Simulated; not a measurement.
**CH₅AlClNO: a spread of methods and bases**

Aim: run CH₅AlClNO under a spread of inputs, and see what each costs and gives.

Program: an electronic-structure code, Gaussian basis. Level of theory: the settings change from run to run. These are calculated values, not measurements.

## Step 1: The geometry

The geometry comes from an earlier relaxation with PBE0-D4 in a triple-zeta def2 set; it is a stationary point, not always the lowest conformer.

10 atoms, charge 0, spin multiplicity 1.

Atoms are counted from 1 here; the program's logs count them from 0.

Bond lengths: N1–Al2 1.778 Å, N1–H6 1.007 Å, N1–H7 1.006 Å, Al2–C3 2.016 Å, Al2–Cl5 2.275 Å, Al2–H8 1.580 Å, C3–O4 1.304 Å, C3–H9 1.096 Å, O4–H10 0.968 Å. Angles: Al2–N1–H6 122.5°, Al2–N1–H7 126.3°, H6–N1–H7 109.9°, N1–Al2–C3 115.9°, N1–Al2–Cl5 113.8°, N1–Al2–H8 119.6°, C3–Al2–Cl5 65.7°, C3–Al2–H8 115.6°, Cl5–Al2–H8 114.4°, Al2–C3–O4 124.1°, Al2–C3–H9 121.5°, O4–C3–H9 113.8°, C3–O4–H10 113.1°.

## Step 2: MP2/STO-3G

This run has coordinates scaled by 0.96, a grid of angular degree 23, correlated electrons set to all, high accuracy.

Input file in.yaml:

```yaml
crystal:
  periodic: [false, false, false]
  atoms:
    - {symbol: N, position_ang: [0.014070, 1.347477, 1.471746]}
    - {symbol: Al, position_ang: [-0.667217, 0.120499, 0.500030]}
    - {symbol: C, position_ang: [0.549332, -0.774683, -0.709511]}
    - {symbol: O, position_ang: [0.361835, -1.923568, -1.169712]}
    - {symbol: Cl, position_ang: [-0.906810, 0.686326, -1.595651]}
    - {symbol: H, position_ang: [-0.312279, 1.547477, 2.359195]}
    - {symbol: H, position_ang: [0.608605, 2.048348, 1.174307]}
    - {symbol: H, position_ang: [-1.792200, -0.735234, 1.051256]}
    - {symbol: H, position_ang: [1.362910, -0.269498, -1.145311]}
    - {symbol: H, position_ang: [0.861531, -2.096200, -1.933564]}
basis:
  gaussian: {orbitals: STO-3G, final_grid: {core_spheres: 8, valence_spheres: 7, degree: 23}}
hamiltonian: {xc: {name: HF}}
correlation: {method: mp2, electrons: all}
accuracy: high
output: {forces: true}
```

Launch:

```sh
$ dft run in.yaml --threads 4 --pin off --events-out ev --progress --plain --max-ram 10444MiB
```

The program printed, cut to the lines that bear on the results:

```text
Functional definition: HF
  name "HF"
  cite "Fock, Z. Phys. 61, 126 (1930) doi:10.1007/BF01340294"
  parent pbe
[...]
804 factors; integrals over basis functions are off by at most 1.8e-8 eV
[...]
mean field -23443.07421669 eV, -861.5170871768 hartree, gradient 1.8e-8 eV, S^2 0.000000; 0 other end points of the search recorded, 0 dependent functions left out
reference -23443.07421669 eV, -861.5170871768 hartree; 28, 28 occupied and 10, 10 virtual orbitals, 804 factors
second order -4.53649058 eV of doubles, -0.00000000 eV of singles
[...]
Total energy: -23447.61070727 eV, -861.6838001306 hartree
Atom 0 at     0.014070     1.347477     1.471746 Å, force    -0.743951    -3.153249    -1.906037 eV/Å
Atom 1 at    -0.667217     0.120499     0.500030 Å, force    -1.152211    -0.954477     0.831836 eV/Å
Atom 2 at     0.549332    -0.774683    -0.709511 Å, force    -0.638960     4.250894     3.710301 eV/Å
Atom 3 at     0.361835    -1.923568    -1.169712 Å, force    -4.300600    -5.551845     2.263435 eV/Å
Atom 4 at    -0.906810     0.686326    -1.595651 Å, force    -0.588409     0.601450    -0.916504 eV/Å
Atom 5 at    -0.312279     1.547477     2.359195 Å, force    -1.361330     0.916813     3.616678 eV/Å
Atom 6 at     0.608605     2.048348     1.174307 Å, force     2.494312     2.903902    -1.202559 eV/Å
Atom 7 at    -1.792200    -0.735234     1.051256 Å, force     0.575506     0.412899    -0.330043 eV/Å
Atom 8 at     1.362910    -0.269498    -1.145311 Å, force     2.526863     1.651274    -1.187309 eV/Å
Atom 9 at     0.861531    -2.096200    -1.933564 Å, force     3.188781    -1.077661    -4.879798 eV/Å
Dipole moment:     0.715897    -0.501065    -0.125291 e Å
```

Wall time 0.4 s (4 threads of Intel Xeon 6975P-C, shared host).

Largest force 7.378 eV/Å, dipole 4.24 D.

## Step 3: SPW92/cc-pVDZ

Set apart from the defaults: multiplicity 3, relativity set to scalar, high accuracy.

Input file in.yaml:

```yaml
crystal:
  periodic: [false, false, false]
  atoms:
    - {symbol: N, position_ang: [0.014656, 1.403622, 1.533068]}
    - {symbol: Al, position_ang: [-0.695018, 0.125520, 0.520865]}
    - {symbol: C, position_ang: [0.572221, -0.806962, -0.739074]}
    - {symbol: O, position_ang: [0.376912, -2.003717, -1.218450]}
    - {symbol: Cl, position_ang: [-0.944594, 0.714923, -1.662137]}
    - {symbol: H, position_ang: [-0.325291, 1.611955, 2.457495]}
    - {symbol: H, position_ang: [0.633963, 2.133696, 1.223236]}
    - {symbol: H, position_ang: [-1.866875, -0.765869, 1.095058]}
    - {symbol: H, position_ang: [1.419698, -0.280727, -1.193033]}
    - {symbol: H, position_ang: [0.897428, -2.183542, -2.014129]}
basis:
  gaussian: {orbitals: cc-pVDZ}
magnetization: {spin_polarized: true, initial_magnetization: 2}
hamiltonian: {xc: {name: SPW92}, pseudopotentials: {relativity: scalar}}
accuracy: high
output: {forces: true}
```

Launched as before.

The program printed, cut to the lines that bear on the results:

```text
Functional definition: SPW92
  name "SPW92"
  cite "Dirac, Proc. Camb. Phil. Soc. 26, 376 (1930) doi:10.1017/S0305004100016108"
  cite "Slater, Phys. Rev. 81, 385 (1951) doi:10.1103/PhysRev.81.385"
  cite "Perdew & Wang, Phys. Rev. B 45, 13244 (1992) doi:10.1103/PhysRevB.45.13244"
[...]
2419 factors; integrals over basis functions are off by at most 3.8e-9 eV
[...]
mean field -23713.07915356 eV, -871.4395855911 hartree, gradient 7.6e-8 eV, S^2 2.004024; 4 other end points of the search recorded, 0 dependent functions left out
[...]
reference -23713.07915764 eV, -871.4395857408 hartree; 29, 27 occupied and 74, 76 virtual orbitals, 2419 factors
Total energy: -23713.07915764 eV, -871.4395857408 hartree
Relativity: scalar
Atom 0 at     0.014656     1.403622     1.533068 Å, force    -0.147788    -0.232544    -0.254769 eV/Å
Atom 1 at    -0.695018     0.125520     0.520865 Å, force    -0.374741    -0.313400    -0.989221 eV/Å
Atom 2 at     0.572221    -0.806962    -0.739074 Å, force     2.258930    -0.070537     0.419444 eV/Å
Atom 3 at     0.376912    -2.003717    -1.218450 Å, force    -1.344385    -2.012827     0.141656 eV/Å
Atom 4 at    -0.944594     0.714923    -1.662137 Å, force    -1.567360     1.451313    -0.307378 eV/Å
Atom 5 at    -0.325291     1.611955     2.457495 Å, force    -0.173920     0.078406     0.966068 eV/Å
Atom 6 at     0.633963     2.133696     1.223236 Å, force     0.584894     0.671871    -0.358302 eV/Å
Atom 7 at    -1.866875    -0.765869     1.095058 Å, force    -0.129573    -0.131618     0.161140 eV/Å
Atom 8 at     1.419698    -0.280727    -1.193033 Å, force     0.485151     0.653566     0.520785 eV/Å
Atom 9 at     0.897428    -2.183542    -2.014129 Å, force     0.408792    -0.094230    -0.299423 eV/Å
Dipole moment:     0.543092     0.128005     0.152738 e Å
```

Run time: 2.4 s. Hardware: 4 threads of Intel Xeon 6975P-C, shared host.

Largest force 2.425 eV/Å, dipole 2.78 D, ⟨S²⟩ 2.004.

## Step 4: r2SCANh/6-31G*

Edit in.yaml of step 3 so:

```diff
@@ -14,6 +14,3 @@
 basis:
-  gaussian: {orbitals: cc-pVDZ}
-magnetization: {spin_polarized: true, initial_magnetization: 2}
-hamiltonian: {xc: {name: SPW92}, pseudopotentials: {relativity: scalar}}
-accuracy: high
-output: {forces: true}
+  gaussian: {orbitals: "6-31G*"}
+hamiltonian: {xc: {name: r2SCANh}}
```

Launched as before.

The program printed, cut to the lines that bear on the results:

```text
Functional definition: r2SCANh
  name "r2SCANh"
  cite "Bursch, Neugebauer, Ehlert & Grimme, J. Chem. Phys. 156, 134105 (2022) doi:10.1063/5.0086040"
  cite "Furness, Kaplan, Ning, Perdew & Sun, J. Phys. Chem. Lett. 11, 8208 (2020) doi:10.1021/acs.jpclett.0c02405"
  cite "Furness, Kaplan, Ning, Perdew & Sun, J. Phys. Chem. Lett. 11, 9248 (2020) doi:10.1021/acs.jpclett.0c03077"
  parent r2scan
[...]
894 factors; integrals over basis functions are off by at most 1.0e-3 eV
[...]
mean field -23770.37798182 eV, -873.5452786912 hartree, gradient 1.3e-5 eV, S^2 0.000000; 0 other end points of the search recorded, 0 dependent functions left out
reference -23770.37799341 eV, -873.5452791171 hartree; 28, 28 occupied and 65, 65 virtual orbitals, 894 factors
Total energy: -23770.37799341 eV, -873.5452791171 hartree
```

Run time: 0.95 s. Hardware: 4 threads of Intel Xeon 6975P-C, shared host.

## Step 5: revPBE/x2c-TZVPPall

Options: coordinates scaled by 1.12.

Input file in.yaml:

```yaml
crystal:
  periodic: [false, false, false]
  atoms:
    - {symbol: N, position_ang: [0.016415, 1.572056, 1.717036]}
    - {symbol: Al, position_ang: [-0.778420, 0.140582, 0.583369]}
    - {symbol: C, position_ang: [0.640887, -0.903797, -0.827763]}
    - {symbol: O, position_ang: [0.422141, -2.244163, -1.364664]}
    - {symbol: Cl, position_ang: [-1.057946, 0.800714, -1.861593]}
    - {symbol: H, position_ang: [-0.364326, 1.805389, 2.752394]}
    - {symbol: H, position_ang: [0.710039, 2.389739, 1.370024]}
    - {symbol: H, position_ang: [-2.090900, -0.857773, 1.226465]}
    - {symbol: H, position_ang: [1.590061, -0.314414, -1.336197]}
    - {symbol: H, position_ang: [1.005119, -2.445567, -2.255825]}
basis:
  gaussian: {orbitals: x2c-TZVPPall}
hamiltonian: {xc: {name: revPBE}}
output: {forces: true}
```

The command is unchanged.

The program printed, cut to the lines that bear on the results:

```text
Functional definition: revPBE
  name "revPBE"
  cite "Zhang & Yang, Phys. Rev. Lett. 80, 890 (1998) doi:10.1103/PhysRevLett.80.890"
  cite "Perdew, Burke & Ernzerhof, Phys. Rev. Lett. 77, 3865 (1996) doi:10.1103/PhysRevLett.77.3865"
[...]
1345 factors; their error is unknown
[...]
mean field -23824.92115405 eV, -875.5497032998 hartree, gradient 1.7e-5 eV, S^2 0.000000; 1 other end points of the search recorded, 0 dependent functions left out
[...]
reference -23824.92121368 eV, -875.5497054913 hartree; 28, 28 occupied and 219, 219 virtual orbitals, 1345 factors
Total energy: -23824.92121368 eV, -875.5497054913 hartree
Relativity: scalar
Atom 0 at     0.016415     1.572056     1.717036 Å, force     0.015847     0.933729     0.446068 eV/Å
Atom 1 at    -0.778420     0.140582     0.583369 Å, force     0.412119     0.687572     0.187012 eV/Å
Atom 2 at     0.640887    -0.903797    -0.827763 Å, force     0.459053    -1.434965    -1.806241 eV/Å
Atom 3 at     0.422141    -2.244163    -1.364664 Å, force     2.160448     3.046382    -1.079641 eV/Å
Atom 4 at    -1.057946     0.800714    -1.861593 Å, force     0.467270    -0.586234     1.310623 eV/Å
Atom 5 at    -0.364326     1.805389     2.752394 Å, force     1.126821    -0.653414    -3.199386 eV/Å
Atom 6 at     0.710039     2.389739     1.370024 Å, force    -2.197735    -2.454807     1.064780 eV/Å
Atom 7 at    -2.090900    -0.857773     1.226465 Å, force     1.312769     0.980191    -0.615740 eV/Å
Atom 8 at     1.590061    -0.314414    -1.336197 Å, force    -2.111838    -1.461316     0.888656 eV/Å
Atom 9 at     1.005119    -2.445567    -2.255825 Å, force    -1.644754     0.942862     2.803870 eV/Å
Dipole moment:     0.726816    -0.323806    -0.179245 e Å
```

Run time: 1.6 s. Hardware: 4 threads of Intel Xeon 6975P-C, shared host.

Largest force 3.888 eV/Å, dipole 3.92 D.

## Step 6: r2SCAN/STO-3G

This run has D3(BJ) dispersion.

Input file in.yaml:

```yaml
crystal:
  periodic: [false, false, false]
  atoms:
    - {symbol: N, position_ang: [0.014656, 1.403622, 1.533068]}
    - {symbol: Al, position_ang: [-0.695018, 0.125520, 0.520865]}
    - {symbol: C, position_ang: [0.572221, -0.806962, -0.739074]}
    - {symbol: O, position_ang: [0.376912, -2.003717, -1.218450]}
    - {symbol: Cl, position_ang: [-0.944594, 0.714923, -1.662137]}
    - {symbol: H, position_ang: [-0.325291, 1.611955, 2.457495]}
    - {symbol: H, position_ang: [0.633963, 2.133696, 1.223236]}
    - {symbol: H, position_ang: [-1.866875, -0.765869, 1.095058]}
    - {symbol: H, position_ang: [1.419698, -0.280727, -1.193033]}
    - {symbol: H, position_ang: [0.897428, -2.183542, -2.014129]}
basis:
  gaussian: {orbitals: STO-3G}
hamiltonian: {xc: {name: r2SCAN}, dispersion: d3bj}
```

The command is unchanged.

The program printed, cut to the lines that bear on the results:

```text
Warning: the engine holds no damping parameters fitted to this dispersion correction and functional, so the run takes those fitted to r2scan beside the three-body term, which d3bj leaves out (hamiltonian.dispersion, under Limitations)
Functional definition: r2SCAN
  name "r2SCAN"
  cite "Furness, Kaplan, Ning, Perdew & Sun, J. Phys. Chem. Lett. 11, 8208 (2020) doi:10.1021/acs.jpclett.0c02405"
  cite "Furness, Kaplan, Ning, Perdew & Sun, J. Phys. Chem. Lett. 11, 9248 (2020) doi:10.1021/acs.jpclett.0c03077"
  parent r2scan
[...]
472 factors; integrals over basis functions are off by at most 5.0e-5 eV
[...]
mean field -23496.08161606 eV, -863.4650731741 hartree, gradient 2.0e-5 eV, S^2 0.000000; 0 other end points of the search recorded, 0 dependent functions left out
reference -23496.08162248 eV, -863.4650734101 hartree; 28, 28 occupied and 10, 10 virtual orbitals, 472 factors
Total energy: -23496.14255035 eV, -863.4673124680 hartree
```

Wall time 0.45 s (4 threads of Intel Xeon 6975P-C, shared host).

## Step 7: B3LYP/x2c-TZVPPall

This run has D4 dispersion, high accuracy.

Edit in.yaml of step 6 so:

```diff
@@ -14,3 +14,4 @@
 basis:
-  gaussian: {orbitals: STO-3G}
-hamiltonian: {xc: {name: r2SCAN}, dispersion: d3bj}
+  gaussian: {orbitals: x2c-TZVPPall}
+hamiltonian: {xc: {name: B3LYP}, dispersion: d4}
+accuracy: high
```

Same command.

The program printed, cut to the lines that bear on the results:

```text
Functional definition: B3LYP
  name "B3LYP"
  cite "Stephens, Devlin, Chabalowski & Frisch, J. Phys. Chem. 98, 11623 (1994) doi:10.1021/j100096a001"
  cite "Becke, Phys. Rev. A 38, 3098 (1988) doi:10.1103/PhysRevA.38.3098"
  cite "Lee, Yang & Parr, Phys. Rev. B 37, 785 (1988) doi:10.1103/PhysRevB.37.785"
  cite "Vosko, Wilk & Nusair, Can. J. Phys. 58, 1200 (1980) doi:10.1139/p80-159"
[...]
4291 factors; integrals over basis functions are off by at most 4.5e-8 eV
[...]
mean field -23833.22062962 eV, -875.8547034013 hartree, gradient 7.3e-8 eV, S^2 0.000000; 0 other end points of the search recorded, 0 dependent functions left out
reference -23833.22067571 eV, -875.8547050952 hartree; 28, 28 occupied and 219, 219 virtual orbitals, 4291 factors
Total energy: -23833.57362705 eV, -875.8676758176 hartree
Relativity: scalar
```

It took 7 s on 4 threads of Intel Xeon 6975P-C, shared host; peak memory 1.7 GiB.

## Step 8: LC-wPBE/def2-TZVPP

Set apart from the defaults: atoms shaken by 0.03 Å.

Input file in.yaml:

```yaml
crystal:
  periodic: [false, false, false]
  atoms:
    - {symbol: N, position_ang: [-0.003019, 1.404234, 1.565546]}
    - {symbol: Al, position_ang: [-0.749948, 0.112616, 0.544634]}
    - {symbol: C, position_ang: [0.588720, -0.874529, -0.679230]}
    - {symbol: O, position_ang: [0.370515, -2.020433, -1.226258]}
    - {symbol: Cl, position_ang: [-0.946027, 0.644871, -1.648564]}
    - {symbol: H, position_ang: [-0.329687, 1.623621, 2.457441]}
    - {symbol: H, position_ang: [0.636669, 2.156177, 1.206706]}
    - {symbol: H, position_ang: [-1.875328, -0.754863, 1.057814]}
    - {symbol: H, position_ang: [1.355718, -0.282389, -1.209836]}
    - {symbol: H, position_ang: [0.918594, -2.179392, -2.024594]}
basis:
  gaussian: {orbitals: def2-TZVPP}
hamiltonian: {xc: {name: LC-wPBE}}
```

Launched as before.

The program printed, cut to the lines that bear on the results:

```text
Functional definition: LC-wPBE
  name "LC-wPBE"
  cite "Vydrov & Scuseria, J. Chem. Phys. 125, 234109 (2006) doi:10.1063/1.2409292"
  cite "Heyd & Scuseria, J. Chem. Phys. 120, 7274 (2004) doi:10.1063/1.1668634"
  cite "Ernzerhof & Perdew, J. Chem. Phys. 109, 3313 (1998) doi:10.1063/1.476928"
  cite "Perdew, Burke & Ernzerhof, Phys. Rev. Lett. 77, 3865 (1996) doi:10.1103/PhysRevLett.77.3865"
  parent pbe
[...]
1344 factors; their error is unknown
410 factors; integrals over basis functions are off by at most 2.3e-5 eV
[...]
mean field -23769.98734233 eV, -873.5309229546 hartree, gradient 5.9e-5 eV, S^2 0.000000; 0 other end points of the search recorded, 0 dependent functions left out
reference -23769.98734234 eV, -873.5309229549 hartree; 28, 28 occupied and 219, 219 virtual orbitals, 1344 factors
Total energy: -23769.98734234 eV, -873.5309229549 hartree
```

Run time: 1.3 s. Hardware: 4 threads of Intel Xeon 6975P-C, shared host.

## Step 9: wB97X-V/def2-SVP

Options: high accuracy.

Input file in.yaml:

```yaml
crystal:
  periodic: [false, false, false]
  atoms:
    - {symbol: N, position_ang: [0.014656, 1.403622, 1.533068]}
    - {symbol: Al, position_ang: [-0.695018, 0.125520, 0.520865]}
    - {symbol: C, position_ang: [0.572221, -0.806962, -0.739074]}
    - {symbol: O, position_ang: [0.376912, -2.003717, -1.218450]}
    - {symbol: Cl, position_ang: [-0.944594, 0.714923, -1.662137]}
    - {symbol: H, position_ang: [-0.325291, 1.611955, 2.457495]}
    - {symbol: H, position_ang: [0.633963, 2.133696, 1.223236]}
    - {symbol: H, position_ang: [-1.866875, -0.765869, 1.095058]}
    - {symbol: H, position_ang: [1.419698, -0.280727, -1.193033]}
    - {symbol: H, position_ang: [0.897428, -2.183542, -2.014129]}
basis:
  gaussian: {orbitals: def2-SVP}
hamiltonian: {xc: {name: wB97X-V}}
accuracy: high
output: {forces: true}
```

The command is unchanged.

The program printed, cut to the lines that bear on the results:

```text
Functional definition: wB97X-V
  name "wB97X-V"
  cite "Mardirossian & Head-Gordon, Phys. Chem. Chem. Phys. 16, 9904 (2014) doi:10.1039/C3CP54374A"
  cite "Becke, J. Chem. Phys. 107, 8554 (1997) doi:10.1063/1.475007"
  cite "Vydrov & Van Voorhis, J. Chem. Phys. 133, 244103 (2010) doi:10.1063/1.3521275"
[...]
      + integral(e_c_pw_opposite_spin*poly(b97_u_opposite, cos0, cos1)) + vv10(b, c)
2331 factors; integrals over basis functions are off by at most 6.6e-9 eV
427 factors; integrals over basis functions are off by at most 2.2e-9 eV
[...]
mean field -23761.99176054 eV, -873.2370907433 hartree, gradient 4.2e-8 eV, S^2 0.000000; 0 other end points of the search recorded, 0 dependent functions left out
[...]
reference -23761.99176034 eV, -873.2370907361 hartree; 28, 28 occupied and 75, 75 virtual orbitals, 2331 factors
Total energy: -23761.99176034 eV, -873.2370907361 hartree
Atom 0 at     0.014656     1.403622     1.533068 Å, force    -0.070909    -0.255592    -0.140959 eV/Å
Atom 1 at    -0.695018     0.125520     0.520865 Å, force    -0.184909    -0.039521     0.009130 eV/Å
Atom 2 at     0.572221    -0.806962    -0.739074 Å, force     0.011527    -0.312114     0.146241 eV/Å
Atom 3 at     0.376912    -2.003717    -1.218450 Å, force    -0.136794    -0.065168     0.118741 eV/Å
Atom 4 at    -0.944594     0.714923    -1.662137 Å, force    -0.124006     0.133084    -0.138083 eV/Å
Atom 5 at    -0.325291     1.611955     2.457495 Å, force    -0.109383     0.112670     0.375311 eV/Å
Atom 6 at     0.633963     2.133696     1.223236 Å, force     0.261725     0.309458    -0.091441 eV/Å
Atom 7 at    -1.866875    -0.765869     1.095058 Å, force    -0.013543    -0.045146     0.018976 eV/Å
Atom 8 at     1.419698    -0.280727    -1.193033 Å, force     0.276445     0.168033    -0.158205 eV/Å
Atom 9 at     0.897428    -2.183542    -2.014129 Å, force     0.089846    -0.005704    -0.139710 eV/Å
Dipole moment:     0.822368    -0.287267    -0.301837 e Å
```

It took 11 s on 4 threads of Intel Xeon 6975P-C, shared host; peak memory 0.68 GiB.

Largest force 0.415 eV/Å, dipole 4.43 D.

## Step 10: BLYP/6-31G

Options: charge +1, multiplicity 2, restricted open-shell orbitals.

Edit in.yaml of step 9 so:

```diff
@@ -14,5 +14,5 @@
 basis:
-  gaussian: {orbitals: def2-SVP}
-hamiltonian: {xc: {name: wB97X-V}}
-accuracy: high
-output: {forces: true}
+  gaussian: {orbitals: 6-31G}
+total_charge: 1
+magnetization: {spin_polarized: false, initial_magnetization: 1}
+hamiltonian: {xc: {name: BLYP}}
```

Launched as before.

The program printed, cut to the lines that bear on the results:

```text
Functional definition: BLYP
  name "BLYP"
  cite "Becke, Phys. Rev. A 38, 3098 (1988) doi:10.1103/PhysRevA.38.3098"
  cite "Lee, Yang & Parr, Phys. Rev. B 37, 785 (1988) doi:10.1103/PhysRevB.37.785"
[...]
772 factors; integrals over basis functions are off by at most 2.6e-4 eV
[...]
mean field -23762.45181910 eV, -873.2539975835 hartree, gradient 3.1e-5 eV, S^2 0.750000; 8 other end points of the search recorded, 0 dependent functions left out
reference -23762.45216191 eV, -873.2540101818 hartree; 28, 27 occupied and 35, 36 virtual orbitals, 772 factors
Total energy: -23762.45216191 eV, -873.2540101818 hartree
```

Wall time 1.6 s (4 threads of Intel Xeon 6975P-C, shared host).

## Step 11: All runs side by side

| level | charge | multiplicity | geometry | functions | energy (eV) | time |
| --- | --- | --- | --- | --- | --- | --- |
| MP2/STO-3G | 0 | 1 | scaled | 38 | -23447.611 | 0.4 s |
| SPW92/cc-pVDZ | 0 | 3 | relaxed | 103 | -23713.079 | 2.4 s |
| r2SCANh/6-31G* | 0 | 1 | relaxed | 93 | -23770.378 | 0.95 s |
| revPBE/x2c-TZVPPall | 0 | 1 | scaled | 247 | -23824.921 | 1.6 s |
| r2SCAN/STO-3G | 0 | 1 | relaxed | 38 | -23496.143 | 0.45 s |
| B3LYP/x2c-TZVPPall | 0 | 1 | relaxed | 247 | -23833.574 | 7 s |
| LC-wPBE/def2-TZVPP | 0 | 1 | shaken | 247 | -23769.987 | 1.3 s |
| wB97X-V/def2-SVP | 0 | 1 | relaxed | 103 | -23761.992 | 11 s |
| BLYP/6-31G | 1 | 2 | relaxed | 63 | -23762.452 | 1.6 s |

## Step 12: Outcome

| quantity | value |
| --- | --- |
| runs | 9 |
| quickest | MP2/STO-3G, 0.4 s |
| slowest | wB97X-V/def2-SVP, 11 s |
| spread of total energies, same state and geometry | 337.4 eV |

Run time spans a factor of 26, from MP2/STO-3G to wB97X-V/def2-SVP. The jobs differ in tasks and options as well as level. The totals spread over 337 eV; they can't be compared across methods or bases. Some of these runs are scalar-relativistic and others not, which shifts the totals of all-electron atoms past neon by several eV an atom and more; core potentials, where a basis has them, take the core out of the total altogether. At the PBE0-D4/def2-TZVP geometry and in the same state, the sound runs without point charges leave forces up to 0.42 eV/Å (wB97X-V/def2-SVP), against 7.4 eV/Å where the atoms were moved.
